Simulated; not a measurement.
# interstitial Li in Si: molecular dynamics, part 2 of 2

The plan is to see whether the interstitial stays in its void or moves on. The start is relaxed first. Runs: 170 steps of 1 fs under a Langevin thermostat at 900 K; 270 steps of 1 fs under a Nosé-Hoover thermostat at 1260 K. The host cell (Fd-3m) has 16 atoms, cell charge +1; the extra atom is the last.

DFT PBE, plane waves, PAW, scalar-relativistic, no spin polarisation. The steps go on from the part before.

**7. Positions and forces**

Extended XYZ, with forces in eV/Å:

```xyz
17
Lattice="0.000 5.431 5.431 5.431 0.000 5.431 5.431 5.431 0.000" Properties=species:S:1:pos:R:3:forces:R:3 pbc="T T T" time_fs=28.0 T=427 dE=1.4701
Si    0.082   -0.079   -0.017   -0.762    1.124    0.034
Si    1.379    1.335    1.299   -0.897   -0.391    1.746
Si    2.589    2.825    0.169    1.509   -0.088   -0.361
Si    4.109    4.138    1.359   -0.064   -0.385    0.255
Si    2.831    0.081    2.784    0.081    0.286   -0.380
Si    4.132    1.475    4.219   -0.332   -0.283    0.451
Si    5.395    2.734    2.729   -0.214    0.245    0.107
Si    7.051    3.859    3.881   -1.669    1.698    0.444
Si   -0.074    2.697    2.799    0.078   -0.528   -0.024
Si    1.359    4.102    4.043    0.744   -1.007   -0.214
Si    2.718    5.424    2.671   -0.059    0.802    0.842
Si    3.912    6.837    4.241    0.128   -0.164   -0.783
Si    2.604    2.759    5.636    0.654    0.464   -0.613
Si    4.004    4.060    7.003    0.639   -0.134   -1.520
Si    5.252    5.466    5.545    0.513   -1.379   -0.361
Si    6.668    6.762    6.858    0.234   -0.443   -0.081
Li    6.865    6.685    4.079   -0.583    0.181    0.459
17
Lattice="0.000 5.431 5.431 5.431 0.000 5.431 5.431 5.431 0.000" Properties=species:S:1:pos:R:3:forces:R:3 pbc="T T T" time_fs=57.0 T=638 dE=1.0732
Si    0.183   -0.061   -0.057   -0.725   -0.367    1.106
Si    1.429    1.298    1.455    0.071   -0.149   -0.701
Si    2.649    2.881    0.230   -0.233   -0.976   -1.223
Si    4.101    4.099    1.424    0.417    1.797    0.362
Si    3.009    0.119    2.766   -0.574   -0.663   -0.035
Si    4.169    1.435    4.297    0.116    0.310   -0.133
Si    5.384    2.701    2.716    0.432   -0.288    0.261
Si    6.972    3.997    3.900   -0.674    0.451    0.817
Si   -0.032    2.588    2.735   -1.321    0.085    0.052
Si    1.408    3.878    4.028   -0.433    1.158   -0.081
Si    2.615    5.487    2.855    0.757   -1.118   -1.109
Si    3.855    6.805    4.238    1.337    0.168    0.643
Si    2.599    2.739    5.603    0.513   -1.229   -0.012
Si    4.063    3.970    6.850    0.393    0.325    0.300
Si    5.377    5.224    5.441   -0.177    0.085   -0.726
Si    6.674    6.639    6.821   -0.357    0.485    0.210
Li    6.622    6.599    4.062    0.458   -0.073    0.268
17
Lattice="0.000 5.431 5.431 5.431 0.000 5.431 5.431 5.431 0.000" Properties=species:S:1:pos:R:3:forces:R:3 pbc="T T T" time_fs=85.0 T=651 dE=1.3498
Si    0.113   -0.190    0.054    0.765    0.720    0.116
Si    1.513    1.242    1.394   -0.134    0.267   -1.081
Si    2.724    2.765   -0.003    0.800    0.091    1.279
Si    4.096    4.290    1.487   -0.872   -2.235    0.022
Si    2.983    0.070    2.759   -0.396   -0.529    0.588
Si    4.248    1.357    4.342   -0.423   -0.325   -0.651
Si    5.356    2.667    2.786    0.153    1.033   -0.552
Si    6.847    4.063    4.025    1.262   -1.077   -1.581
Si   -0.095    2.467    2.557   -0.038    0.185    0.830
Si    1.257    3.860    3.991    0.409    0.249   -0.104
Si    2.629    5.437    2.852   -0.055    0.216    0.025
Si    4.127    6.657    4.296   -1.247    0.403   -1.100
Si    2.626    2.566    5.499    0.441    1.034    0.335
Si    4.050    3.955    6.771   -0.979   -0.650    0.579
Si    5.428    5.045    5.392   -0.148    1.824    1.271
Si    6.643    6.702    6.830   -0.033   -0.832    0.467
Li    6.565    6.760    4.232    0.497   -0.376   -0.443
17
Lattice="0.000 5.431 5.431 5.431 0.000 5.431 5.431 5.431 0.000" Properties=species:S:1:pos:R:3:forces:R:3 pbc="T T T" time_fs=113.0 T=719 dE=1.4969
Si    0.115   -0.153    0.136   -1.022   -0.959   -0.718
Si    1.541    1.220    1.146    0.344    1.117    2.144
Si    2.883    2.759   -0.037   -0.693   -1.306   -0.808
Si    3.894    4.111    1.425    1.013    0.997    0.471
Si    2.899    0.029    2.867    0.522   -0.102   -1.933
Si    4.353    1.299    4.187   -0.922    0.668    0.223
Si    5.330    2.822    2.695    0.820   -1.379   -0.369
Si    6.993    3.923    3.872   -1.276    0.569    1.643
Si   -0.175    2.483    2.575    0.962    0.243   -0.723
Si    1.173    3.876    4.006    0.450    0.100   -0.027
Si    2.609    5.417    2.870   -0.319   -0.473    0.117
Si    4.150    6.624    4.160   -0.488   -0.176    0.455
Si    2.624    2.542    5.366    0.133   -0.256    0.621
Si    3.845    3.876    6.824    0.542    0.682   -0.350
Si    5.457    5.166    5.566   -0.458   -1.122   -0.855
Si    6.645    6.598    6.874    0.320    1.627   -0.064
Li    6.634    6.647    3.971    0.072   -0.229    0.175
17
Lattice="0.000 5.431 5.431 5.431 0.000 5.431 5.431 5.431 0.000" Properties=species:S:1:pos:R:3:forces:R:3 pbc="T T T" time_fs=142.0 T=931 dE=1.6389
Si    0.060   -0.323    0.213    0.178    2.158   -0.924
Si    1.610    1.341    1.335   -1.792   -1.135   -0.700
Si    2.823    2.580   -0.160    0.142    1.173    1.458
Si    3.830    4.121    1.478    0.441   -1.045   -1.317
Si    2.849   -0.057    2.677    0.218    0.517    1.500
Si    4.299    1.350    4.028    0.266   -1.121    0.439
Si    5.449    2.856    2.537   -0.171   -1.071    0.729
Si    6.861    3.915    4.059   -0.464    0.537   -0.466
Si   -0.016    2.598    2.522   -0.380   -0.338    0.390
Si    1.239    3.826    4.061   -0.308   -0.177    0.882
Si    2.528    5.298    2.905   -0.385    1.217   -0.656
Si    4.061    6.621    4.033    1.083   -0.887   -0.238
Si    2.703    2.474    5.356   -0.175   -0.196   -0.085
Si    3.853    3.895    6.776    0.110   -1.304   -0.020
Si    5.324    5.043    5.564    0.927    1.676   -1.163
Si    6.676    6.655    6.800    0.113   -0.484   -0.042
Li    6.561    6.393    3.996    0.199    0.482    0.213
17
Lattice="0.000 5.431 5.431 5.431 0.000 5.431 5.431 5.431 0.000" Properties=species:S:1:pos:R:3:forces:R:3 pbc="T T T" time_fs=170.0 T=981 dE=1.5795
Si    0.061   -0.197    0.149   -0.530   -0.633   -0.402
Si    1.440    1.134    1.347    1.194    0.573    0.331
Si    2.763    2.556   -0.027    0.645   -0.245    0.278
Si    3.947    4.051    1.446   -0.199   -0.616   -0.515
Si    2.801   -0.150    2.869    0.372   -1.027   -0.985
Si    4.396    1.136    4.020   -0.671    0.727   -0.193
Si    5.502    2.713    2.568   -0.026   -0.341    0.766
Si    6.723    3.935    4.236    0.680   -0.655   -1.304
Si    0.123    2.578    2.595   -0.285    0.421    0.349
Si    1.374    3.804    4.255   -0.635    0.800   -1.301
Si    2.431    5.298    2.719    2.135   -0.507    1.674
Si    4.265    6.637    3.997   -3.052    0.866   -0.986
Si    2.765    2.371    5.329    2.350    0.851    1.259
Si    4.026    3.860    6.804   -0.835   -0.284    0.118
Si    5.245    5.234    5.399    0.671   -0.484    1.683
Si    6.787    6.606    6.718   -1.546    0.575   -0.355
Li    6.764    6.533    4.148   -0.270   -0.019   -0.416
```

Reading of run 1. Against a set 900 K the second half averages 740 K with a spread of 115 K (in equilibrium 17 atoms would scatter by about 178 K, over a far longer run). No atom gets farther than 0.44 Å from its start, with the drift of the whole removed, against a typical distance of 2.3 Å between sites at the start. The interstitial Li17 strays up to 0.36 Å from where this run began and ends 0.12 Å from it (the host's drift taken out), so it has kept its site.

**8. Run 2**

270 steps of 1 fs under a Nosé-Hoover thermostat at 1260 K, starting from the last frame of an earlier run, with new velocities.

The input, input.yaml:

```yaml
accuracy: low
crystal:
  lattice:
    - [0.0, 5.4307, 5.4307]
    - [5.4307, 0.0, 5.4307]
    - [5.4307, 5.4307, 0.0]
  atoms:
    - { symbol: Si, position: [-0.01001317, 0.03741328, -0.02619421] }
    - { symbol: Si, position: [0.09585626, 0.15223867, 0.11288327] }
    - { symbol: Si, position: [-0.02150848, 0.01658983, 0.4921554] }
    - { symbol: Si, position: [0.14268419, 0.12350675, 0.60333989] }
    - { symbol: Si, position: [-0.00756638, 0.53578482, -0.02007381] }
    - { symbol: Si, position: [0.06994113, 0.67029886, 0.13926729] }
    - { symbol: Si, position: [-0.02031608, 0.49322355, 0.51991251] }
    - { symbol: Si, position: [0.13331476, 0.64675034, 0.591312] }
    - { symbol: Si, position: [0.46495585, 0.01292822, 0.00977298] }
    - { symbol: Si, position: [0.61546101, 0.1679986, 0.08501671] }
    - { symbol: Si, position: [0.51434128, -0.01357022, 0.46130233] }
    - { symbol: Si, position: [0.58640065, 0.14960276, 0.6357304] }
    - { symbol: Si, position: [0.45438983, 0.5269619, -0.01773072] }
    - { symbol: Si, position: [0.61112613, 0.64167782, 0.0996428] }
    - { symbol: Si, position: [0.49613828, 0.49812449, 0.46760959] }
    - { symbol: Si, position: [0.60181174, 0.63517148, 0.61462344] }
    - { symbol: Li, position: [0.36069441, 0.40317734, 0.84237975] }
total_charge: 1
basis:
  ecutwfc: 420.0
kpoints:
  mp_grid: { grid: [2, 2, 2] }
hamiltonian:
  xc: pbe
scf:
  occupations: { method: fermi_dirac, width: 0.02 }
  lower_state_search: "off"
md:
  timestep: 1
  n_steps: 270
  ensemble: nvt_nose_hoover
  temperature: 1260.0
  initial_velocities: maxwell_boltzmann
  seed: 449998
  nose_hoover: { tau: 50.0, chain_length: 1 }
```

The run is started by

```
$ dft run input.yaml --threads 1 --pin off --max-ram 3072MiB --backend cpu --events-out ev --progress --plain --runs-dir out
```

The log of the run, shortened:

```text
Warning: md: disabling space-group detection — thermal motion breaks the input geometry's symmetry, so no spatial operation reduces the k-mesh or symmetrises the density; time reversal is kept, so that k and −k are solved as one point where they differ and the mesh holds both, and exact [...]
Warning: RAYON_NUM_THREADS=1 ignored (pool sized by the plan → 1); use --threads N
[...]
Pseudopotentials: kind: paw
Pseudopotential: Si, paw, valence charge 4, recommended cutoff 420 eV (normal), Si.paw
Pseudopotential: Li, paw, valence charge 3, recommended cutoff 420 eV (normal), Li.paw
[...]
md step    12: t =    12.00 fs  T =  1179.7 K  F+E_penalty+E_count = -10381.12109466 eV  E_kin = 2.439865 eV  conserved = -10378.68051321 eV  (4 SCF iters)
[...]
md step    18: t =    18.00 fs  T =  1076.3 K  F+E_penalty+E_count = -10380.90303061 eV  E_kin = 2.226032 eV  conserved = -10378.68023310 eV  (3 SCF iters)
[...]
md step    24: t =    24.00 fs  T =  1022.0 K  F+E_penalty+E_count = -10380.77821229 eV  E_kin = 2.113663 eV  conserved = -10378.68030664 eV  (3 SCF iters)
md step    25: t =    25.00 fs  T =  1017.0 K  F+E_penalty+E_count = -10380.76469721 eV  E_kin = 2.103234 eV  conserved = -10378.68032321 eV  (3 SCF iters)
```

**9. The output, continued: dynamics from the last frame of the run before**

Output, continued, shortened:

```text
md step    26: t =    26.00 fs  T =  1012.6 K  F+E_penalty+E_count = -10380.75225062 eV  E_kin = 2.094190 eV  conserved = -10378.68033310 eV  (3 SCF iters)
[...]
md step    38: t =    38.00 fs  T =   998.2 K  F+E_penalty+E_count = -10380.65603361 eV  E_kin = 2.064492 eV  conserved = -10378.68042448 eV  (2 SCF iters)
[...]
  atom   5  Si     0.66828274    -1.23853292     0.36977201
  atom   6  Si     1.27691941     0.57516865    -1.20470325
  atom   7  Si     0.97852499    -0.76470160     1.10356257
  atom   8  Si    -0.81196841    -0.23014096     1.03155876
[...]
--- Band table (eV; the first three rows and the last of 8) ---
[...]
--- MD trajectory: 270 steps, t = 0.0 → 270.0 fs ---
  final state: T = 1304.6 K   F+E_penalty+E_count = -10379.97887091 eV   E_kin = 2.698113 eV
  conserved energy: peak-to-peak 3.719e-3 eV (2.187e-4 eV/atom) over 270.0 fs
```

Wall time 18 min (1 thread of Arm Neoverse V2, shared host); peak memory 0.65 GiB.

**10. What the atoms did**

One step in 20; energies are changes from step 0; msd is the mean square displacement from the start, the centre of mass held:

| time (fs) | T (K) | potential energy change (meV/atom) | conserved energy change (meV/atom) | msd Si (Å²) | msd Li (Å²) |
| --- | --- | --- | --- | --- | --- |
| 0.0 | 1260 | 0.0 | 0.00 | 0.000 | 0.000 |
| 20.0 | 1052 | 25.7 | 0.03 | 0.038 | 0.027 |
| 40.0 | 997 | 38.2 | 0.02 | 0.100 | 0.079 |
| 60.0 | 890 | 64.7 | 0.02 | 0.145 | 0.052 |
| 80.0 | 955 | 78.6 | 0.05 | 0.170 | 0.128 |
| 100.0 | 1161 | 93.3 | 0.09 | 0.190 | 0.496 |
| 120.0 | 1819 | 63.0 | 0.04 | 0.200 | 0.216 |
| 140.0 | 1710 | 117.1 | 0.14 | 0.215 | 0.121 |
| 160.0 | 1948 | 99.5 | 0.06 | 0.242 | 0.141 |
| 180.0 | 1104 | 190.2 | 0.19 | 0.284 | 0.092 |
| 200.0 | 1446 | 133.8 | 0.09 | 0.279 | 0.361 |
| 220.0 | 1076 | 165.1 | 0.15 | 0.254 | 0.442 |
| 240.0 | 1573 | 87.7 | 0.10 | 0.207 | 0.220 |
| 260.0 | 1323 | 89.2 | 0.08 | 0.166 | 0.175 |
| 270.0 | 1305 | 76.9 | 0.08 | 0.142 | 0.270 |

time (fs), T (K) and a bar:
```
      0.0       1260 ###########
     12.0       1180 #########
     23.0       1028 ######
     35.0        997 #####
     47.0        967 ####
     59.0        897 ###
     70.0        793 
     82.0       1019 #####
     94.0       1206 ##########
    106.0       1212 ##########
    117.0       1710 ######################
    129.0       1787 ########################
    141.0       1729 #######################
    153.0       2036 ##############################
    164.0       1701 ######################
    176.0       1045 ######
    188.0       1494 #################
    200.0       1446 ################
    211.0        964 ####
    223.0       1242 ###########
    235.0       1665 #####################
    247.0       1494 #################
    258.0       1365 ##############
    270.0       1305 ############
```

Pair distribution over the second half of the run:

| r (Å) | g Si–Si | g Si–Li |
| --- | --- | --- |
| 0.68 | 0.00 | 0.00 |
| 0.84 | 0.00 | 0.00 |
| 1.00 | 0.00 | 0.00 |
| 1.16 | 0.00 | 0.00 |
| 1.32 | 0.00 | 0.00 |
| 1.48 | 0.00 | 0.00 |
| 1.64 | 0.00 | 0.00 |
| 1.80 | 0.00 | 0.00 |
| 1.96 | 0.00 | 0.07 |
| 2.12 | 0.53 | 0.86 |
| 2.28 | 3.00 | 2.49 |
| 2.44 | 2.85 | 4.22 |
| 2.60 | 0.89 | 2.26 |
| 2.76 | 0.20 | 2.23 |
| 2.92 | 0.00 | 1.15 |
| 3.08 | 0.06 | 0.57 |

First peaks of g(r) (not always the tallest), and, where a minimum follows, the mean number of second-named atoms round a first-named one up to the next minimum:

| pair | peak (Å) | height | minimum (Å) | neighbours |
| --- | --- | --- | --- | --- |
| Si–Si | 2.36 | 3.4 | - | - |
| Si–Li | 2.36 | 4.3 | - | - |

Maxima of the velocity power spectrum (cm⁻¹, relative height; resolution about 250 cm⁻¹): 120 (79), 400 (100).

**11. Positions and forces**

Positions (Å) and forces (eV/Å):

```xyz
17
Lattice="0.000 5.431 5.431 5.431 0.000 5.431 5.431 5.431 0.000" Properties=species:S:1:pos:R:3:forces:R:3 pbc="T T T" time_fs=45.0 T=980 dE=0.7302
Si   -0.094    0.168    0.115    0.900   -0.761   -0.306
Si    1.701    1.307    1.336   -2.155   -0.704    0.517
Si    2.951    2.801    0.171   -0.538    0.603   -0.333
Si    4.226    4.086    1.591   -0.140    0.865    0.023
Si    2.725   -0.452    2.528    1.046    0.241   -0.579
Si    4.139    1.077    3.682    0.421    0.172    0.663
Si    5.659    2.611    2.663   -0.375   -0.163    0.291
Si    6.892    3.937    4.147   -1.041   -0.490    1.125
Si   -0.020    2.454    2.792    0.446   -0.256    0.058
Si    1.173    3.913    4.253   -0.082   -0.178    0.642
Si    2.535    5.173    2.932   -0.088    0.284   -1.752
Si    3.690    6.753    4.067    2.478   -0.829    0.484
Si    2.954    2.474    5.164   -2.702   -1.244   -0.765
Si    4.112    3.468    6.693    0.647    2.347    0.984
Si    5.213    5.247    5.600    0.134    0.078   -0.986
Si    6.813    6.606    6.729    0.911   -0.532   -0.290
Li    6.687    6.303    3.999    0.135    0.568    0.226
17
Lattice="0.000 5.431 5.431 5.431 0.000 5.431 5.431 5.431 0.000" Properties=species:S:1:pos:R:3:forces:R:3 pbc="T T T" time_fs=90.0 T=1200 dE=1.1460
Si   -0.092    0.186   -0.014    0.547    0.580   -0.596
Si    1.402    1.339    1.413    0.679    0.285   -0.867
Si    2.881    2.989    0.362   -0.198   -1.527   -0.420
Si    4.497    4.324    1.610   -0.165   -2.392    0.167
Si    2.781   -0.481    2.329   -0.826    0.341    0.843
Si    3.975    1.066    3.685   -0.382    0.429    1.041
Si    5.597    2.448    2.791    0.054    0.113   -1.569
Si    6.753    3.818    4.212    1.600   -0.114   -0.537
Si   -0.148    2.385    2.873   -0.111    1.198    0.153
Si    1.121    4.034    4.258    0.659   -1.048   -1.603
Si    2.751    5.136    2.744   -1.325    0.869    1.415
Si    3.891    6.524    4.359   -0.632    1.435   -0.523
Si    2.569    2.466    5.279    1.692    1.129   -1.364
Si    4.232    3.648    6.533   -0.296   -1.018    0.625
Si    5.452    5.283    5.471   -0.527   -0.815    0.116
Si    6.973    6.495    6.623   -0.725   -0.038    2.722
Li    6.831    6.157    3.731   -0.044    0.573    0.396
17
Lattice="0.000 5.431 5.431 5.431 0.000 5.431 5.431 5.431 0.000" Properties=species:S:1:pos:R:3:forces:R:3 pbc="T T T" time_fs=135.0 T=1682 dE=1.9257
Si    0.024    0.047   -0.224   -0.470   -1.050    0.602
Si    1.212    1.349    1.349   -0.314   -0.611    0.269
Si    2.865    2.643    0.292   -1.873    0.639    0.261
Si    4.319    3.902    1.438    0.249    2.583   -0.103
Si    2.603   -0.265    2.493    0.644    1.216   -0.136
Si    3.783    1.276    4.016    1.591   -1.542   -1.138
Si    5.430    2.339    2.645   -0.360    0.759    1.631
Si    7.177    3.577    3.862   -1.932    0.169    1.062
Si   -0.357    2.571    2.838    1.944    0.356   -0.655
Si    1.427    3.971    3.797   -3.211   -0.508    1.407
Si    2.849    5.330    2.933    3.193    0.543   -0.898
Si    4.103    6.784    4.485    0.190   -3.200   -0.759
Si    2.575    2.683    5.265    0.191   -0.130    2.482
Si    4.128    3.821    6.679   -1.891    0.281   -0.220
Si    5.616    4.951    5.495    1.335    0.991   -0.258
Si    6.979    6.572    7.055   -0.444   -0.344   -3.126
Li    6.438    6.600    4.170    1.158   -0.152   -0.419
17
Lattice="0.000 5.431 5.431 5.431 0.000 5.431 5.431 5.431 0.000" Properties=species:S:1:pos:R:3:forces:R:3 pbc="T T T" time_fs=180.0 T=1104 dE=3.2330
Si   -0.097   -0.526   -0.250    0.133    2.577    0.736
Si    0.997    1.175    1.325   -0.317   -0.940   -1.018
Si    2.522    2.338    0.082    2.129    0.469   -0.427
Si    4.047    3.965    1.253   -1.088   -2.448    0.511
Si    2.546    0.185    2.779    0.620   -1.784   -0.507
Si    4.052    1.218    4.257   -0.244    1.149    0.236
Si    5.291    2.547    2.695   -0.512   -1.238   -0.875
Si    7.030    3.532    3.702    0.535    1.502    1.304
Si   -0.168    2.667    2.583   -0.920    0.958    0.909
Si    1.400    4.027    3.857    2.192   -1.031   -1.016
Si    3.400    5.571    2.697   -3.082   -0.409   -0.715
Si    4.455    6.336    4.469   -1.084    1.984    0.700
Si    2.667    2.725    5.733   -0.507   -0.700   -2.049
Si    3.761    4.314    6.860    2.563   -0.891   -0.252
Si    5.936    4.891    5.577   -1.023   -1.297   -0.485
Si    6.812    6.533    6.836    0.953    1.029    1.764
Li    6.758    6.813    4.030   -0.347    1.070    1.184
17
Lattice="0.000 5.431 5.431 5.431 0.000 5.431 5.431 5.431 0.000" Properties=species:S:1:pos:R:3:forces:R:3 pbc="T T T" time_fs=225.0 T=1366 dE=2.1622
Si   -0.122   -0.439   -0.112   -0.277   -0.821   -0.337
Si    0.957    1.028    1.250    1.364    1.018    1.029
Si    2.572    2.135   -0.252   -1.881    0.818    1.095
Si    3.650    3.549    1.208    1.960    1.034    0.102
Si    2.658    0.123    2.851   -0.203    0.072   -0.598
Si    4.134    1.388    4.329   -0.663   -1.151    0.206
Si    5.276    2.459    2.692   -0.196    1.221   -0.471
Si    6.859    3.812    3.886    0.214   -0.588   -0.194
Si    0.004    2.755    2.784   -0.136   -0.469   -0.945
Si    1.827    3.970    3.763   -3.061   -1.494    2.733
Si    2.871    5.358    2.549    2.512    1.371   -0.704
Si    4.280    6.558    4.211    0.426   -1.509   -1.328
Si    2.848    2.887    5.616    0.124   -0.338    0.266
Si    4.195    4.348    6.937   -2.109   -1.434    1.700
Si    5.889    4.846    5.720    0.695    1.899   -1.817
Si    6.803    6.674    6.904    0.458    0.593   -0.453
Li    6.555    7.006    4.511    0.772   -0.222   -0.283
17
Lattice="0.000 5.431 5.431 5.431 0.000 5.431 5.431 5.431 0.000" Properties=species:S:1:pos:R:3:forces:R:3 pbc="T T T" time_fs=270.0 T=1305 dE=1.3078
Si   -0.101   -0.377    0.083   -0.609    1.922    0.696
Si    1.263    1.099    1.354   -0.284    0.127   -0.629
Si    2.485    2.222   -0.249    1.072    0.760   -1.034
Si    3.954    3.591    1.055   -1.810   -0.164    0.662
Si    2.714   -0.027    2.711    0.668   -1.238    0.370
Si    4.082    1.167    4.266    1.277    0.575   -1.205
Si    5.263    2.642    2.641    0.979   -0.765    1.104
Si    6.745    3.970    3.947   -0.812   -0.230    1.032
Si    0.122    2.552    2.757    0.721   -1.247    1.722
Si    1.330    3.991    4.296    2.850   -0.928   -2.698
Si    2.781    5.183    2.453   -0.773   -0.443    0.764
Si    4.182    6.355    3.896   -1.237    1.191   -0.039
Si    2.996    2.753    5.580    0.167    1.373    0.585
Si    4.273    3.989    7.246   -0.856    1.836   -3.340
Si    5.430    5.388    5.473    1.567   -0.932    1.569
Si    7.027    6.995    6.914   -1.500   -1.902   -0.217
Li    7.190    6.831    4.151   -1.422    0.067    0.658
```

Reading of run 2. Against a set 1260 K the second half averages 1460 K with a spread of 295 K (in equilibrium 17 atoms would scatter by about 257 K, over a far longer run). The conserved energy strays from its start by at most 0.21 meV/atom, 0.1 % of the mean kinetic energy, which is good for a step of 1 fs. The farthest move is 1.01 Å against a mean nearest distance of 2.3 Å: a large displacement, and the run is too short to tell whether atoms leave their places. The interstitial Li17 strays up to 0.72 Å from where this run began and ends 0.53 Å from it (the host's drift taken out), so it has kept its site.

**12. What came out**

This closing draws on all 2 parts.

| quantity | value |
| --- | --- |
| relaxation of the start | 7 moves, 1.018 eV lower |
| run 1: length | 170 steps of 1 fs |
| run 1: temperature, first and last step | 847 and 981 K |
| run 1: temperature, second half | mean 740 K, from 524 to 999 K |
| run 1: potential energy, second half | +99 meV/atom from this run's first step |
| run 1: mean square displacement, second half | Li 0.068, Si 0.051 Å² |
| run 2: length | 270 steps of 1 fs |
| run 2: temperature, first and last step | 1260 and 1305 K |
| run 2: temperature, second half | mean 1460 K, from 931 to 2054 K |
| run 2: potential energy, second half | +124 meV/atom from this run's first step |
| run 2: largest change of the conserved energy | 0.21 meV/atom |
| run 2: mean square displacement, second half | Si 0.235, Li 0.225 Å² |

**Reading.** Mean temperatures of the second halves: 740 K, 1460 K. In the last run: the interstitial Li17 strays up to 0.72 Å from where this run began and ends 0.53 Å from it (the host's drift taken out), so it has kept its site. Averages from a run of 270 fs with 17 atoms are rough. The charged cell sits in a uniform background, with no correction for images. Accuracy level and mesh were kept low to afford the steps.
